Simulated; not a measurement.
# Ta2O5 (C2): band structure with LDA+U

Aim: the band structure of Ta2O5 with LDA+U.

Program: an electronic-structure code. These are calculated values, not measurements. Logs are shortened: lines on timing, memory, paths and dates and some standing lists are left out, and cuts for length are marked.

## (1) The structure

Symmetry: C2, No. 5, monoclinic system. The conventional cell has a = 8.837 Å, b = 6.654 Å, c = 6.110 Å, α = 90.00°, β = 133.12°, γ = 90.00°. Around Ta (site symmetry 1) lie 5 O at 1.87 to 2.08 Å. O (site symmetry 1) is surrounded by 2 Ta at 1.90 to 1.94 Å. Around O (site symmetry 1) lie 2 Ta at 1.87 to 2.08 Å. O (site symmetry 2) is surrounded by 2 Ta at 1.93 Å.

The cell comes from a database or a generator and needn't be the stable form of this composition.

## (2) Band structure, LDA+U

Input file input.yaml:

```yaml
crystal:
  lattice:
    - [4.418622, -3.326762, 0.0]
    - [4.418622, 3.326762, 0.0]
    - [-4.175894, 0.0, 4.459733]
  atoms:
    - { symbol: Ta, position: [0.794734, 0.768067, 0.880912] }
    - { symbol: Ta, position: [0.231933, 0.205266, 0.119088] }
    - { symbol: O, position: [0.016837, 0.502783, 0.031111] }
    - { symbol: O, position: [0.107214, 0.082077, 0.273689] }
    - { symbol: O, position: [0.917923, 0.892786, 0.726311] }
    - { symbol: O, position: [0.497217, 0.983163, 0.968889] }
    - { symbol: O, position: [0.54314, 0.45686, 0.5] }
hamiltonian:
  xc: lda
  pseudopotentials: { kind: paw }
  hubbard: { sites: [{ species: Ta, l: d, u_eff: 6.2 }] }
kpoints:
  mp_grid: { grid: [6, 6, 6] }
  band_path:
    path:
      - [[0.0, -0.5, 0.5], [0.0, 0.0, 0.0], [-0.5, 0.0, 0.0]]
      - [[-0.5, -0.5, 0.5], [0.0, 0.0, 0.0], [0.5, 0.0, -0.5]]
      - [[0.5, -0.5, 0.0], [0.0, 0.0, 0.0], [0.0, 0.0, -0.5]]
      - [[0.0, -0.5, 0.0], [0.0, 0.0, 0.0]]
    npoints: 10
scf:
  occupations: { method: fermi_dirac, width: 0.05 }
  n_extra_bands: 17
output:
  forces: true
  stress: true
  eigenvalues: true
  fatbands: true
```

Potentials or basis: built-in PAW.

Command:

```sh
$ dft run input.yaml --threads 4 --pin off --max-ram 11264MiB --backend cpu --events-out ev --progress --plain --runs-dir out
```

The log of the run:

```text
Warning: RAYON_NUM_THREADS=4 ignored (pool sized by the plan → 4); use --threads N
Ta: projections on atomic orbitals take those of the free atom [Kr 4d10 4f14] 5s2 5p6 5d3 6s2, of charge +0.00 (hamiltonian.pseudopotentials.projection_atoms); the dataset's partial waves leave at most 6.0e-5 of an orbital's norm unspanned inside its sphere
O: projections on atomic orbitals take those of the free atom [He] 2s2 2p4, of charge +0.00 (hamiltonian.pseudopotentials.projection_atoms); the dataset's partial waves leave at most 1.9e-8 of an orbital's norm unspanned inside its sphere
scf.n_extra_bands = 17 over 28 filled bands (N_el = 56.0): the run solves 45 bands
Engine: dft, x86_64-unknown-linux-gnu
Pseudopotentials: kind: paw
Pseudopotential: Ta, paw, valence charge 13, recommended cutoff 420 eV (normal), Ta.paw
Pseudopotential: O, paw, valence charge 6, recommended cutoff 420 eV (normal), O.paw
Functional definition: SPW92
  exchange = slater_x
  correlation = pw_c
Crystal: 7 atoms, lattice volume = 131.114 Å³
Basis set: ecut = 420 eV, 2573 PW (Γ)
Bands: 45, of which v1, the nominal top of the filled ones, is band 28 counted from 1 (27 counted from 0)
Symmetry: 2 space group operations
Space group: C2 (ITA 5), of the structure as read, at distance tolerance 5.1e-5 Å
k-points: 68 of 216 (time reversal used)
Non-local potential: Ta, projectors of the file, l = 0: 3, l = 1: 2, l = 2: 2, l = 3: 1
Non-local potential: O, projectors of the file, l = 0: 2, l = 1: 2, l = 2: 1
PAW form: soft (Blöchl's): semilocal exchange-correlation on the pseudo side does not see the compensation charge
PAW frozen core: Ta, regenerated for the run's functional, and the local potential with it (the file was generated under x = pbe(κ = 0.804, μ = 0.2195149727645171), c = pbe(β = 0.06672455060314922))
PAW frozen core: O, regenerated for the run's functional, and the local potential with it (the file was generated under x = pbe(κ = 0.804, μ = 0.2195149727645171), c = pbe(β = 0.06672455060314922))
PAW one-centre angular grid: Ta, 590 points (default); XC on 64 Gauss nodes
PAW one-centre angular grid: O, 110 points (default); XC on 64 Gauss nodes
Initial density: superposition of atomic densities (chi_scale 0.1, normalization cell, long waves of neutral atoms under a Hubbard term (reshape's long-wave potential 0.01 eV rms, cloud 2.36 Å wide))
Initial wavefunctions: pseudopotential atomic-orbital guess
Functional: x = slater, c = lda
SCF iter   1: F=—  HF=-22136.664195 eV  |F-HF|=—  |Δ(HF+E_count)|=         —  Δρ=6.77e-2  dr2=6.16e0  ethr=3.10e-3  ⟨swp⟩=6.0  Hψ=12893  notcnv=0  defer=176
preconditioner: auto → Resta (q_TF=auto, 2.368 Å⁻¹)  ε∞=2.9  [insulator: Δε(μ)=4.508 eV  Ē_g=14.767 eV  σ=0.050 eV  W_gap=1.00  n_scr=26 (ndim 8)  ℏωp=20.5 eV  f_vac=0.208  D(μ)=0.00/eV (n_scr^D=0)  ε∞_Penn≈2.9]
SCF iter   2: F=—  HF=-22135.332276 eV  |F-HF|=—  |Δ(HF+E_count)|=    1.33e0  Δρ=3.79e-2  dr2=1.13e0  ethr=3.10e-3  ⟨swp⟩=2.0  Hψ=5434  notcnv=0  defer=686
SCF iter   3: F=—  HF=-22135.116622 eV  |F-HF|=—  |Δ(HF+E_count)|=   2.16e-1  Δρ=1.57e-2  dr2=3.33e-1  ethr=2.01e-3  ⟨swp⟩=2.0  Hψ=3864  notcnv=0  defer=686
SCF iter   4: F=—  HF=-22135.049778 eV  |F-HF|=—  |Δ(HF+E_count)|=   6.68e-2  Δρ=2.73e-3  dr2=1.07e-2  ethr=5.95e-4  ⟨swp⟩=2.2  Hψ=4023  notcnv=0  defer=687
SCF iter   5: F=—  HF=-22135.054534 eV  |F-HF|=—  |Δ(HF+E_count)|=   4.76e-3  Δρ=2.64e-3  dr2=8.32e-3  ethr=1.91e-5  ⟨swp⟩=2.2  Hψ=4911  notcnv=0  defer=674
SCF iter   6: F=—  HF=-22135.053257 eV  |F-HF|=—  |Δ(HF+E_count)|=   1.28e-3  Δρ=4.96e-4  dr2=5.00e-4  ethr=1.49e-5  ⟨swp⟩=2.1  Hψ=3556  notcnv=0  defer=670
SCF iter   7: F=—  HF=-22135.053673 eV  |F-HF|=—  |Δ(HF+E_count)|=   4.16e-4  Δρ=1.68e-4  dr2=3.87e-5  ethr=8.93e-7  ⟨swp⟩=2.0  Hψ=3181  notcnv=0  defer=670
SCF iter   8: F=—  HF=-22135.053801 eV  |F-HF|=—  |Δ(HF+E_count)|=   1.28e-4  Δρ=1.91e-4  dr2=4.07e-5  ethr=6.91e-8  ⟨swp⟩=2.0  Hψ=3772  notcnv=0  defer=670
SCF iter   9: F=—  HF=-22135.053797 eV  |F-HF|=—  |Δ(HF+E_count)|=   4.64e-6  Δρ=2.89e-5  dr2=1.28e-6  ethr=6.91e-8  ⟨swp⟩=2.0  Hψ=3631  notcnv=0  defer=670
SCF iter  10: F=-22135.053798 eV  HF=-22135.053798 eV  |F-HF|=5.32e-8  |Δ(HF+E_count)|=   1.04e-6  Δρ=3.98e-6  dr2=4.43e-8  ethr=1.79e-10  ⟨swp⟩=11.0  Hψ=16489  notcnv=0
SCF 1 converged in 10 iterations: F = -22135.053798 eV  dr2 = 4.43e-8
NSCF: frozen V_eff on 74 k-points
SCF converged after 10 iterations
Free energy (F): -22135.053798 eV
Harris-Foulkes:  -22135.053798 eV  (|F-HF|=5.32e-8)
Internal energy: -22135.053798 eV  (E = F + TS)
E sigma→0 (E₀):  -22135.053798 eV
Fermi energy:    4.941512 eV
--- Per-component energies (eV) ---
  E_band       = -752.855323
  E_kinetic    = 1588.739359
  E_local      = -5517.748332  (includes V_loc(G=0)·N_el)
  E_nonlocal   = 289.422096
  E_hartree    = 2082.045712
  E_xc         = -788.465035
  E_vxc        = -864.288485  (∫ρ·V_xc dr)
  E_hubbard    = 12.067158  (on-site DFT+U / exact-exchange correction)
  E_vhub       = 7.492632  (the Hubbard potential's part of the band-sum identity)
  E_paw        = -17033.861716  (= ΣΔE_a)
  E_vpaw       = -420.578696  (= ΣTr[D̂ρ^β])
  E_aug_tail   = 0.012819  (compensation charges beyond the density's cutoff)
  E_ewald      = -2768.268272
  E_core_change = 1.002413  (= ΣΔE_core)
  E_smearing   = -0.000000  (= −TS)
  E_closure    = 0.000000  (closes the sum)
  Σ components = -22135.053798   (vs F -22135.053798, Δ=0.00e0)
--- Forces (eV/Å), atoms counted from 1 ---
  atom   1  Ta    -0.15947879    -0.02808915    -0.06678663
  atom   2  Ta     0.15947879    -0.02808915     0.06678663
  atom   3  O      0.06270190    -0.05739588    -0.15597678
  atom   4  O      0.25999696    -0.02033201    -0.81665981
  atom   5  O     -0.25999696    -0.02033201     0.81665981
  atom   6  O     -0.06270190    -0.05739588     0.15597678
  atom   7  O      0.00000000     0.21167508    -0.00000000
  max |Σ_I F_I| component: 4.10e-5 eV/Å
--- Stress (GPa, compression-positive) ---
       -4.774120       0.000000      -0.559316
        0.000000      -4.827130      -0.000000
       -0.559316      -0.000000      -6.247067
  P = ⅓ Tr σ = -5.2828 GPa (-52.828 kbar)
--- Band table (eV; the first three rows and the last of 68) ---
  k-point 0: bands = ["-65.2379", "-65.2240", "-31.9551", "-31.8674", "-31.7951", "-31.7832", "-31.7383", "-31.5823", "-14.0472", "-12.9321", "-12.9137", "-12.5284", "-12.3050", "-2.0096", "-1.3034", "-1.1930", "-0.4737", "-0.0915", "-0.0798", "0.1900", "0.3592", "1.0318", "1.6608", "2.0704", "2.0798", "2.2828", "2.8393", "2.9273", "7.0939", "7.2097", "7.5529", "8.0627", "8.4290", "9.5008", "9.6672", "10.8675", "11.3099", "11.4947", "13.3302", "13.4391", "14.0682", "14.9661", "15.3408", "15.3872", "15.4784"]
  k-point 1: bands = ["-65.2376", "-65.2240", "-31.9515", "-31.8679", "-31.7945", "-31.7870", "-31.7304", "-31.5906", "-14.0032", "-12.9322", "-12.9114", "-12.5555", "-12.3298", "-2.0112", "-1.3640", "-1.1929", "-0.4188", "-0.3483", "0.1110", "0.2449", "0.6283", "1.0267", "1.6825", "2.0287", "2.0888", "2.1913", "2.6113", "2.7799", "7.1575", "7.4011", "7.8338", "8.1465", "8.3757", "9.4462", "9.5566", "10.8475", "11.2456", "11.6807", "12.5856", "13.3964", "14.0614", "14.5933", "15.3147", "15.5723", "15.7462"]
  k-point 2: bands = ["-65.2368", "-65.2242", "-31.9439", "-31.8690", "-31.7950", "-31.7920", "-31.7127", "-31.6103", "-13.9082", "-12.9327", "-12.9047", "-12.6097", "-12.3899", "-2.0086", "-1.4981", "-1.1965", "-0.4577", "-0.1567", "0.0445", "0.4788", "0.9421", "1.0919", "1.5800", "1.9146", "2.0118", "2.1019", "2.3652", "2.4863", "7.2359", "7.6819", "8.1984", "8.3865", "8.5647", "9.2454", "9.3574", "10.8453", "11.2241", "11.4017", "12.1199", "13.4353", "14.0204", "14.2105", "14.8476", "15.1842", "15.9032"]
  k-point 67: bands = ["-65.2363", "-65.2229", "-31.9316", "-31.8855", "-31.8186", "-31.7738", "-31.6938", "-31.6251", "-13.6598", "-12.9974", "-12.9250", "-12.9089", "-12.2963", "-1.9875", "-1.5114", "-1.1906", "-0.5652", "-0.3048", "0.3505", "0.4538", "0.7767", "1.0373", "1.4254", "1.4576", "1.9990", "2.4842", "2.7241", "2.7861", "6.8492", "7.6300", "8.3027", "8.4075", "9.0298", "9.7281", "10.3219", "10.3858", "10.9767", "11.3394", "11.5731", "13.2810", "13.6274", "13.7520", "14.2712", "14.8125", "15.4858"]
Occupation matrices written to <dir>
```

It took 9.7 s on 4 threads of Intel Xeon 6975P-C (Granite Rapids), shared host; peak memory 0.82 GiB.

Results:

| Item | Value |
| --- | --- |
| Free energy | -22135.0538 eV |
| Pressure | -5.3 GPa |
| Largest force | 0.857 eV/Å |
| Band gap on the k mesh | 3.92 eV, indirect (least direct gap 4.06 eV) |
| Band gap along the path | 3.92 eV, indirect (least direct gap 4.06 eV) |

Forces in eV/Å, atoms in the order of the input:
```
Ta  -0.159 -0.028 -0.067
Ta   0.159 -0.028  0.067
O    0.063 -0.057 -0.156
O    0.260 -0.020 -0.817
O   -0.260 -0.020  0.817
O   -0.063 -0.057  0.156
O    0.000  0.212  0.000
```

Levels at the corners of the path, in eV from the valence-band top:
| point | band 26 | band 27 | band 28 | band 29 | band 30 | band 31 |
| --- | --- | --- | --- | --- | --- | --- |
| X | -0.55 | -0.28 | -0.10 | 4.52 | 5.49 | 5.69 |
| Γ | -0.64 | -0.09 | 0.00 | 4.17 | 4.28 | 4.63 |
| Y | -0.64 | -0.56 | -0.23 | 4.38 | 5.37 | 5.53 |
| L | -0.44 | -0.20 | -0.14 | 3.92 | 4.70 | 5.38 |
| Γ | -0.64 | -0.09 | 0.00 | 4.17 | 4.28 | 4.63 |
| Z | -0.55 | -0.28 | -0.10 | 4.52 | 5.49 | 5.69 |
| N | -1.17 | -0.21 | -0.09 | 5.11 | 5.33 | 5.39 |
| Γ | -0.64 | -0.09 | 0.00 | 4.17 | 4.28 | 4.63 |
| M | -0.85 | -0.64 | -0.51 | 4.33 | 4.81 | 5.41 |
| R | -0.64 | -0.56 | -0.23 | 4.38 | 5.37 | 5.53 |
| Γ | -0.64 | -0.09 | 0.00 | 4.17 | 4.28 | 4.63 |

Eigenvalues of the final occupation matrices:
```csv
site,spin,trace,eigenvalues
site 1,1,1.34,0.21 0.23 0.29 0.29 0.32
site 2,1,1.34,0.21 0.23 0.29 0.29 0.32
```

Caveat: the pressure holds a Pulay correction of +0.6 GPa for the finite cutoff; spin-orbit coupling is left out, which moves the levels of the heavy elements; the PAW data sets come from PBE, with cores solved anew for the run's functional, which leaves a small shift of forces and pressure.
